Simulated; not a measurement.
# PdPtSe4: one candidate of a structure search

Aim: relax a trial structure of PdPtSe4 and see where it ends.

Program: an electronic-structure code. Level of theory: DFT PBE, scalar-relativistic, plane waves, PAW. These are calculated values, not measurements.

## (1) The starting structure

The structure is triclinic, space group P-1 (No. 2). The conventional cell has a = 3.407 Å, b = 3.512 Å, c = 12.033 Å, α = 90.14°, β = 90.00°, γ = 90.00°. Pd (site symmetry -1) has 4 Se at 1.46 Å as nearest neighbours. Pt (site symmetry -1) has 4 Se at 1.46 Å as nearest neighbours. Se (site symmetry 1) has 1 Se at 1.43 Å and 1 Pt at 1.46 Å and 1 Pd at 1.46 Å as nearest neighbours. Around Se (site symmetry 1) lie 1 Se at 1.43 Å and 1 Pd at 1.46 Å and 1 Pt at 1.46 Å.

As a file:

```
CELL_PARAMETERS angstrom
3.40687 0.00000 0.00000
0.00000 3.51189 0.00000
0.00000 -0.02894 12.03326
ATOMIC_POSITIONS crystal
Pd 0.00000 0.50000 0.00000
Pt 0.50000 0.00000 0.00000
Se 0.60934 0.61877 0.96292
Se 0.89066 0.11877 0.96292
Se 0.39066 0.38123 0.03708
Se 0.10934 0.88123 0.03708
```

The start is an ordering of an alloy on its end members' structure types: elements ordered on the sites of the PdSe2 type, Pt/Pd on Pd (P-1, No. 2).

## (2) A first look at the guess

input.yaml reads:

```yaml
crystal:
  lattice:
    - [3.4068662, 0.0, 0.0]
    - [0.0, 3.5118889, 0.0]
    - [0.0, -0.02893668, 12.03326295]
  atoms:
    - { symbol: Pd, position: [0.0, 0.5, 0.0] }
    - { symbol: Pt, position: [0.5, 0.0, 0.0] }
    - { symbol: Se, position: [0.60933542, 0.61876607, 0.96291536] }
    - { symbol: Se, position: [0.89066458, 0.11876607, 0.96291536] }
    - { symbol: Se, position: [0.39066458, 0.38123393, 0.03708464] }
    - { symbol: Se, position: [0.10933542, 0.88123393, 0.03708464] }
basis:
  ecutwfc: 420
kpoints:
  mp_grid: { grid: [6, 6, 2] }
hamiltonian:
  xc: pbe
scf:
  occupations: { method: gaussian, width: 0.1 }
  lower_state_search: "off"
output:
  forces: true
  stress: true
  eigenvalues: true
```

Launch:

```bash
dft run input.yaml --threads 1 --pin off --max-ram 2560MiB --backend cpu --events-out ev --progress --plain --runs-dir out
```

Standard output (excerpt; [...] marks lines left out):

```text
Warning: RAYON_NUM_THREADS=1 ignored (pool sized by the plan → 1); use --threads N
[...]
Pseudopotentials: kind: paw
Pseudopotential: Pd, paw, valence charge 18, recommended cutoff 420 eV (normal), Pd.paw
Pseudopotential: Pt, paw, valence charge 18, recommended cutoff 420 eV (normal), Pt.paw
Pseudopotential: Se, paw, valence charge 16, recommended cutoff 420 eV (normal), Se.paw
Functional definition: PBE
[...]
Crystal: 6 atoms, lattice volume = 143.972 Å³
Basis set: ecut = 420 eV, 2769 PW (Γ), exchange–correlation on 48×48×162 points (8 copies of the dense FFT grid, shifted against one another)
Bands: 60, of which v1, the nominal top of the filled ones, is band 50 counted from 1 (49 counted from 0)
[...]
SCF converged after 15 iterations
Free energy (F): -41039.215674 eV
[...]
E sigma→0 (E₀):  -41039.212450 eV
Entropy (-TS):   -0.006447 eV (-1.074 meV/atom)
Fermi energy:    11.779080 eV
[...]
--- Forces (eV/Å), atoms counted from 1 ---
  atom   1  Pd     0.00000000     0.00000000     0.00000000
  atom   2  Pt     0.00000000     0.00000000     0.00000000
  atom   3  Se   -21.06400813   -35.48819191  -141.20204572
  atom   4  Se    43.21751706   -11.77024073  -141.06668711
  atom   5  Se    21.06400813    35.48819191   141.20204572
  atom   6  Se   -43.21751706    11.77024073   141.06668711
[...]
--- Stress (GPa, compression-positive) ---
      972.275056       0.923177     -22.003661
        0.923177    1036.345947      46.937053
      -22.003619      46.937059     280.345692
  P = ⅓ Tr σ = 762.9889 GPa (7629.889 kbar)
--- Band table (eV; the first three rows and the last of 40) ---
[...]
```

Wall time 82 s (1 thread of Arm Neoverse V1, shared host); peak memory 0.55 GiB.

From the probe: pressure 763.0 GPa, largest force 148.01 eV/Å, gap on this mesh none (metal). A guess like this is first relaxed loosely on the coarse mesh.

## (3) Spin check on a coarse mesh

Changes to input.yaml since step 2:

```diff
@@ -6,4 +6,4 @@
   atoms:
-    - { symbol: Pd, position: [0.0, 0.5, 0.0] }
-    - { symbol: Pt, position: [0.5, 0.0, 0.0] }
+    - { symbol: Pd, position: [0.0, 0.5, 0.0], spin: 1.0 }
+    - { symbol: Pt, position: [0.5, 0.0, 0.0], spin: 1.0 }
     - { symbol: Se, position: [0.60933542, 0.61876607, 0.96291536] }
@@ -25 +25,4 @@
   eigenvalues: true
+  populations: true
+magnetization:
+  spin_polarized: true
```

Launch:

```bash
dft run input.yaml --threads 1 --pin off --max-ram 2560MiB --backend cpu --events-out ev --progress --plain --runs-dir out
```

Standard output (excerpt; [...] marks lines left out):

```text
[...]
SCF converged after 15 iterations
Magnetization: 0.0000 μB (50.0000 up, 50.0000 down)
Absolute magnetization: 0.0000 μB (∫|ρ↑−ρ↓|, with the PAW one-centre terms)
Spin contamination: 0.0000 ħ² per cell (⟨S²⟩ above its minimum at these occupations)
[...]
      -22.003485      46.937081     280.345606
  P = ⅓ Tr σ = 762.9887 GPa (7629.887 kbar)
--- Band table (eV; the first three rows and the last of 80) ---
[...]
--- Löwdin populations: 6 sites ---
  site symbol       q [e]    m [muB]
     0     Pd     17.2900     0.0000
     1     Pt     17.8068    -0.0000
     2     Se     15.4814     0.0000
     3     Se     15.4953     0.0000
     4     Se     15.4814     0.0000
     5     Se     15.4953     0.0000
  spilling = 0.029498 (of n_electrons = 100.000000)
```

Run time: 2.6 min. Hardware: 1 thread of Arm Neoverse V1, shared host; peak memory 0.75 GiB.

Site by site:

```
atom  Löwdin electrons
 Pd1             17.29
 Pt2             17.81
 Se3             15.48
 Se4             15.50
 Se5             15.48
 Se6             15.50
```

The Löwdin counts miss 2.95 of the 100 electrons, which the atomic orbitals do not span, so they are no charges.

The same cell is solved with trial moments on Pd and Pt. The largest site moment that stays is 0.00 μB and the cell's total 0.00 μB. The workflow keeps spin only above 0.25 μB on a site, so the next run goes without spin.

(Continued in part 2 of 3.)
